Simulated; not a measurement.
# C₃H₁₂InNO₂Si: single points with varied inputs, part 2 of 2

Gaussian basis; the settings change from run to run. The steps go on from the part before.

## Step 6: revPBE/def2-TZVPD

This run has charge +1, multiplicity 2, D3(BJ) dispersion, high accuracy.

File in.yaml:

```yaml
crystal:
  periodic: [false, false, false]
  atoms:
    - {symbol: C, position_ang: [2.287587, 2.121181, 0.026774]}
    - {symbol: O, position_ang: [0.888786, 2.003474, -0.063205]}
    - {symbol: In, position_ang: [0.005272, 0.241319, -0.008744]}
    - {symbol: O, position_ang: [1.164585, -1.349934, 0.226628]}
    - {symbol: Si, position_ang: [2.740033, -1.718969, 0.353796]}
    - {symbol: N, position_ang: [-1.949166, -0.090984, -0.066941]}
    - {symbol: C, position_ang: [-2.923419, 0.940175, -0.315265]}
    - {symbol: C, position_ang: [-2.492381, -1.425392, -0.087389]}
    - {symbol: H, position_ang: [2.807415, 1.655144, -0.820334]}
    - {symbol: H, position_ang: [2.539609, 3.186680, 0.024666]}
    - {symbol: H, position_ang: [2.694963, 1.686357, 0.948886]}
    - {symbol: H, position_ang: [2.897302, -3.196082, 0.447396]}
    - {symbol: H, position_ang: [3.356508, -1.105679, 1.567490]}
    - {symbol: H, position_ang: [3.518664, -1.241173, -0.827458]}
    - {symbol: H, position_ang: [-2.469803, 1.932755, -0.278694]}
    - {symbol: H, position_ang: [-3.402574, 0.827589, -1.299827]}
    - {symbol: H, position_ang: [-3.723100, 0.913991, 0.439464]}
    - {symbol: H, position_ang: [-3.269315, -1.544073, 0.681994]}
    - {symbol: H, position_ang: [-1.716817, -2.168809, 0.107472]}
    - {symbol: H, position_ang: [-2.954140, -1.667560, -1.056708]}
basis:
  gaussian: {orbitals: def2-TZVPD}
total_charge: 1
magnetization: {spin_polarized: true, initial_magnetization: 1}
hamiltonian: {xc: {name: revPBE}, dispersion: d3bj}
accuracy: high
```

Launch:

```console
> dft run in.yaml --threads 2 --pin off --events-out ev --progress --plain --max-ram 20480MiB --backend cuda --devices 0, --max-vram 18GiB
```

Log, shortened:

```text
Functional definition: revPBE
  name "revPBE"
  cite "Zhang & Yang, Phys. Rev. Lett. 80, 890 (1998) doi:10.1103/PhysRevLett.80.890"
  cite "Perdew, Burke & Ernzerhof, Phys. Rev. Lett. 77, 3865 (1996) doi:10.1103/PhysRevLett.77.3865"
[...]
7530 factors; integrals over basis functions are off by at most 6.6e-8 eV
[...]
mean field -21936.19984733 eV, -806.1404754989 hartree, gradient 7.5e-8 eV, S^2 0.755046; 8 other end points of the search recorded, 0 dependent functions left out
reference -21936.19985666 eV, -806.1404758420 hartree; 44, 43 occupied and 391, 392 virtual orbitals, 7530 factors
Total energy: -21937.28265982 eV, -806.1802681241 hartree
```

Wall time 33 s (1 × H100 (card shared with other runs) with 2 threads, shared host); peak host memory 1.9 GiB.

⟨S²⟩ 0.755.

## Step 7: B2PLYP/def2-TZVP

Options: atoms shaken by 0.15 Å, the search for lower states set to light.

File in.yaml:

```yaml
crystal:
  periodic: [false, false, false]
  atoms:
    - {symbol: C, position_ang: [2.145889, 2.072507, 0.328884]}
    - {symbol: O, position_ang: [0.509025, 2.031238, -0.050116]}
    - {symbol: In, position_ang: [-0.026489, 0.325951, 0.136229]}
    - {symbol: O, position_ang: [0.979131, -1.427545, 0.394647]}
    - {symbol: Si, position_ang: [2.818442, -1.604907, 0.226787]}
    - {symbol: N, position_ang: [-2.064361, -0.326695, -0.050984]}
    - {symbol: C, position_ang: [-2.985852, 1.152199, -0.454402]}
    - {symbol: C, position_ang: [-2.396585, -1.308869, -0.013566]}
    - {symbol: H, position_ang: [2.629552, 1.764807, -0.997416]}
    - {symbol: H, position_ang: [2.615980, 3.040698, 0.184122]}
    - {symbol: H, position_ang: [2.647697, 1.892294, 0.990202]}
    - {symbol: H, position_ang: [3.107988, -3.402075, 0.540856]}
    - {symbol: H, position_ang: [3.278325, -1.021662, 1.422907]}
    - {symbol: H, position_ang: [3.691256, -1.275282, -0.773788]}
    - {symbol: H, position_ang: [-2.145954, 1.970835, -0.206230]}
    - {symbol: H, position_ang: [-3.433816, 0.808979, -1.277197]}
    - {symbol: H, position_ang: [-3.461963, 1.015326, 0.392240]}
    - {symbol: H, position_ang: [-3.071432, -1.676260, 0.736912]}
    - {symbol: H, position_ang: [-1.628560, -2.139906, -0.031030]}
    - {symbol: H, position_ang: [-2.963094, -1.814871, -0.606500]}
basis:
  gaussian: {orbitals: def2-TZVP}
hamiltonian: {xc: {name: B2PLYP}}
scf: {lower_state_search: light}
output: {forces: true}
```

Launched as before.

Log, shortened:

```text
Functional definition: B2PLYP
  name "B2PLYP"
  cite "Grimme, J. Chem. Phys. 124, 034108 (2006) doi:10.1063/1.2148954"
  cite "Becke, Phys. Rev. A 38, 3098 (1988) doi:10.1103/PhysRevA.38.3098"
  cite "Lee, Yang & Parr, Phys. Rev. B 37, 785 (1988) doi:10.1103/PhysRevB.37.785"
[...]
2502 factors; integrals over basis functions are off by at most 1.3e-3 eV
[...]
mean field -21899.89912131 eV, -804.8064484235 hartree, gradient 9.8e-6 eV, S^2 0.000000; 1 other end points of the search recorded, 0 dependent functions left out
15 core orbitals not correlated: weight in the atoms' cores, before any rotation towards them, 1.000 or more for the frozen orbitals, at most 0.000 for the correlated occupied ones
reference -21899.89937241 eV, -804.8064576511 hartree; 29, 29 occupied and 301, 301 virtual orbitals, 2502 factors
second order -55.17777028 eV of doubles, -0.00000000 eV of singles
[...]
Atom 10 at     2.647697     1.892294     0.990202 Å, force     8.228096    -6.212042    14.094525 eV/Å
Atom 11 at     3.107988    -3.402075     0.540856 Å, force    -0.550608     2.976792    -0.756657 eV/Å
Atom 12 at     3.278325    -1.021662     1.422907 Å, force     0.653909     0.841183     1.127017 eV/Å
Atom 13 at     3.691256    -1.275282    -0.773788 Å, force     0.935634     0.890493    -2.374979 eV/Å
Atom 14 at    -2.145954     1.970835    -0.206230 Å, force    -2.315148    -1.557602    -1.791719 eV/Å
Atom 15 at    -3.433816     0.808979    -1.277197 Å, force    -1.587667     0.011724    -3.652450 eV/Å
Atom 16 at    -3.461963     1.015326     0.392240 Å, force    -3.483752     0.238237     3.791873 eV/Å
Atom 17 at    -3.071432    -1.676260     0.736912 Å, force    -1.120902    -0.554972     3.550276 eV/Å
Atom 18 at    -1.628560    -2.139906    -0.031030 Å, force     0.181696     0.132996     0.445158 eV/Å
Atom 19 at    -2.963094    -1.814871    -0.606500 Å, force    -4.036354    -2.516489    -6.710384 eV/Å
Dipole moment:     0.298022     0.814466    -0.194054 e Å
```

Wall time 8.5 s (1 × H100 (card shared with other runs) with 2 threads, shared host); peak host memory 2.1 GiB.

Largest force 46.240 eV/Å, dipole 4.27 D.

## Step 8: revPBE/x2c-TZVPPall

This run has a grid of angular degree 47.

File in.yaml:

```yaml
crystal:
  periodic: [false, false, false]
  atoms:
    - {symbol: C, position_ang: [2.287587, 2.121181, 0.026774]}
    - {symbol: O, position_ang: [0.888786, 2.003474, -0.063205]}
    - {symbol: In, position_ang: [0.005272, 0.241319, -0.008744]}
    - {symbol: O, position_ang: [1.164585, -1.349934, 0.226628]}
    - {symbol: Si, position_ang: [2.740033, -1.718969, 0.353796]}
    - {symbol: N, position_ang: [-1.949166, -0.090984, -0.066941]}
    - {symbol: C, position_ang: [-2.923419, 0.940175, -0.315265]}
    - {symbol: C, position_ang: [-2.492381, -1.425392, -0.087389]}
    - {symbol: H, position_ang: [2.807415, 1.655144, -0.820334]}
    - {symbol: H, position_ang: [2.539609, 3.186680, 0.024666]}
    - {symbol: H, position_ang: [2.694963, 1.686357, 0.948886]}
    - {symbol: H, position_ang: [2.897302, -3.196082, 0.447396]}
    - {symbol: H, position_ang: [3.356508, -1.105679, 1.567490]}
    - {symbol: H, position_ang: [3.518664, -1.241173, -0.827458]}
    - {symbol: H, position_ang: [-2.469803, 1.932755, -0.278694]}
    - {symbol: H, position_ang: [-3.402574, 0.827589, -1.299827]}
    - {symbol: H, position_ang: [-3.723100, 0.913991, 0.439464]}
    - {symbol: H, position_ang: [-3.269315, -1.544073, 0.681994]}
    - {symbol: H, position_ang: [-1.716817, -2.168809, 0.107472]}
    - {symbol: H, position_ang: [-2.954140, -1.667560, -1.056708]}
basis:
  gaussian: {orbitals: x2c-TZVPPall, final_grid: {core_spheres: 20, valence_spheres: 16, degree: 47}}
hamiltonian: {xc: {name: revPBE}}
```

The command is unchanged.

Log:

```text
Functional definition: revPBE
  name "revPBE"
  cite "Zhang & Yang, Phys. Rev. Lett. 80, 890 (1998) doi:10.1103/PhysRevLett.80.890"
  cite "Perdew, Burke & Ernzerhof, Phys. Rev. Lett. 77, 3865 (1996) doi:10.1103/PhysRevLett.77.3865"
  parameter kappa = 1.245
  parameter beta = 0.06672455060314922
  exchange = pbe_x(kappa = kappa, mu = beta*pi^2/3)
  correlation = pbe_c(beta = beta)
2560 factors; their error is unknown
mean field evaluation 1: about -176786.7539 eV, gradient 1.2e2 eV
mean field evaluation 2: about -176615.6879 eV, gradient 2.8e2 eV
mean field evaluation 4: about -176814.9529 eV, gradient 3.7e1 eV
mean field evaluation 8: about -176817.3650 eV, gradient 1.1e0 eV
mean field evaluation 16: about -176817.3173 eV, gradient 2.7e-3 eV
mean field -176817.31734062 eV, -6497.9165611856 hartree, gradient 1.8e-5 eV, S^2 0.000000; 0 other end points of the search recorded, 0 dependent functions left out
reference -176817.31741983 eV, -6497.9165640963 hartree; 58, 58 occupied and 398, 398 virtual orbitals, 2560 factors
Total energy: -176817.31741983 eV, -6497.9165640963 hartree
Relativity: scalar
```

Wall time 3.7 s (1 × H100 (card shared with other runs) with 2 threads, shared host); peak host memory 0.98 GiB.

## Step 9: PBE/STO-3G

Set apart from the defaults: multiplicity 3, restricted open-shell orbitals, D3(BJ) dispersion, high accuracy.

Edit in.yaml of step 8 so:

```diff
@@ -24,3 +24,6 @@
 basis:
-  gaussian: {orbitals: x2c-TZVPPall, final_grid: {core_spheres: 20, valence_spheres: 16, degree: 47}}
-hamiltonian: {xc: {name: revPBE}}
+  gaussian: {orbitals: STO-3G}
+magnetization: {spin_polarized: false, initial_magnetization: 2}
+hamiltonian: {xc: {name: PBE}, dispersion: d3bj}
+accuracy: high
+output: {forces: true}
```

Launch:

```console
> dft run in.yaml --threads 2 --pin off --events-out ev --progress --plain --max-ram 20480MiB --backend cpu
```

Log, shortened:

```text
Functional definition: PBE
  name "PBE"
  cite "Perdew, Burke & Ernzerhof, Phys. Rev. Lett. 77, 3865 (1996) doi:10.1103/PhysRevLett.77.3865"
  parent pbe
[...]
1694 factors; integrals over basis functions are off by at most 3.3e-8 eV
[...]
mean field -171221.50631323 eV, -6292.2742989058 hartree, gradient 1.8e-8 eV, S^2 2.000000; 12 other end points of the search recorded, 0 dependent functions left out
[...]
reference -171221.50631700 eV, -6292.2742990442 hartree; 59, 57 occupied and 19, 21 virtual orbitals, 1694 factors
Total energy: -171221.96092740 eV, -6292.2910056686 hartree
Atom 0 at     2.287587     2.121181     0.026774 Å, force     1.098351     0.161139     0.385201 eV/Å
Atom 1 at     0.888786     2.003474    -0.063205 Å, force    -2.342548     0.204359    -0.285944 eV/Å
Atom 2 at     0.005272     0.241319    -0.008744 Å, force     0.812538    -1.331861    -0.488367 eV/Å
[...]
Atom 10 at     2.694963     1.686357     0.948886 Å, force     0.607104    -0.316714     0.676536 eV/Å
Atom 11 at     2.897302    -3.196082     0.447396 Å, force     0.014522     0.524019    -0.036738 eV/Å
Atom 12 at     3.356508    -1.105679     1.567490 Å, force    -0.112893    -0.313399    -0.453262 eV/Å
Atom 13 at     3.518664    -1.241173    -0.827458 Å, force    -0.158781    -0.262091     0.488150 eV/Å
Atom 14 at    -2.469803     1.932755    -0.278694 Å, force     0.506206     0.561554     0.030673 eV/Å
Atom 15 at    -3.402574     0.827589    -1.299827 Å, force    -0.329689    -0.067141    -0.555998 eV/Å
Atom 16 at    -3.723100     0.913991     0.439464 Å, force    -0.628335     0.067256     0.359702 eV/Å
Atom 17 at    -3.269315    -1.544073     0.681994 Å, force    -0.536497    -0.163422     0.410739 eV/Å
Atom 18 at    -1.716817    -2.168809     0.107472 Å, force     0.667556    -0.359160     0.121586 eV/Å
Atom 19 at    -2.954140    -1.667560    -1.056708 Å, force    -0.354489    -0.224247    -0.524737 eV/Å
Dipole moment:    -0.309022     0.022551     0.036041 e Å
```

It took 47 s on 2 threads, shared host.

Largest force 3.519 eV/Å, dipole 1.50 D.

## Step 10: CCSD(T)/STO-3G

Edit in.yaml of step 9 so:

```diff
@@ -25,5 +25,3 @@
   gaussian: {orbitals: STO-3G}
-magnetization: {spin_polarized: false, initial_magnetization: 2}
-hamiltonian: {xc: {name: PBE}, dispersion: d3bj}
-accuracy: high
-output: {forces: true}
+hamiltonian: {xc: {name: HF}}
+correlation: {method: ccsd_t}
```

The command is unchanged.

Log, shortened:

```text
Functional definition: HF
  name "HF"
  cite "Fock, Z. Phys. 61, 126 (1930) doi:10.1007/BF01340294"
  parent pbe
[...]
1070 factors; integrals over basis functions are off by at most 6.2e-5 eV
[...]
mean field -171137.32948502 eV, -6289.1808575262 hartree, gradient 4.7e-6 eV, S^2 0.000000; 0 other end points of the search recorded, 0 dependent functions left out
29 core orbitals not correlated: weight in the atoms' cores, before any rotation towards them, 1.000 or more for the frozen orbitals, at most 0.000 for the correlated occupied ones
reference -171137.32948502 eV, -6289.1808575262 hartree; 29, 29 occupied and 20, 20 virtual orbitals, 1070 factors
second order -9.57751517 eV of doubles, -0.00000000 eV of singles
cycle   1  -11.08206249 eV  change    -1.5e0 eV  update   1.5e-1
[...]
cycle   9  -12.18777425 eV  change   -3.4e-5 eV  update   6.1e-5
perturbative correction -0.34083233 eV, -0.0125253572 hartree
Total energy: -171149.85809160 eV, -6289.6412753260 hartree
```

Run time: 6.5 s. Hardware: 2 threads, shared host.

T1 0.017.

## Step 11: All runs side by side

```
              level  charge  multiplicity  geometry  functions  energy (eV)   time
    RPBE/def2-TZVPD       1             2    shaken        435   -21939.043   45 s
 SPW92/x2c-TZVPPall      -1             2   relaxed        456  -176563.384   47 s
 HSE06/x2c-TZVPPall       0             1    shaken        456  -176798.651  4.9 s
    RPA/def2-mTZVPP       0             1   relaxed        252   -21903.942   29 s
  revPBE/def2-TZVPD       1             2   relaxed        435   -21937.283   33 s
   B2PLYP/def2-TZVP       0             1    shaken        345   -21914.797  8.5 s
revPBE/x2c-TZVPPall       0             1   relaxed        456  -176817.317  3.7 s
         PBE/STO-3G       0             3   relaxed         78  -171221.961   47 s
     CCSD(T)/STO-3G       0             1   relaxed         78  -171149.858  6.5 s
```

## Step 12: Outcome

This closing draws on all 2 parts.

| quantity | value |
| --- | --- |
| runs | 9 |
| quickest | revPBE/x2c-TZVPPall, 3.7 s |
| slowest | SPW92/x2c-TZVPPall, 47 s |
| spread of total energies, same state and geometry | 154913.4 eV |

Run time spans a factor of 13, from revPBE/x2c-TZVPPall to SPW92/x2c-TZVPPall. The jobs differ in tasks and options as well as level. Total energies at one charge and spin differ by 154913 eV between levels, so only differences within one level mean anything. Some of these runs are scalar-relativistic and others not, which shifts the totals of all-electron atoms past neon by eV; core potentials, where a basis has them, take the core out of the total altogether.

Hardware for the timed runs behind this: 2 threads (processor not recorded), plus one NVIDIA H100 GPU for 6 of the runs. Some GPUs were shared with other jobs. The program was a development build.
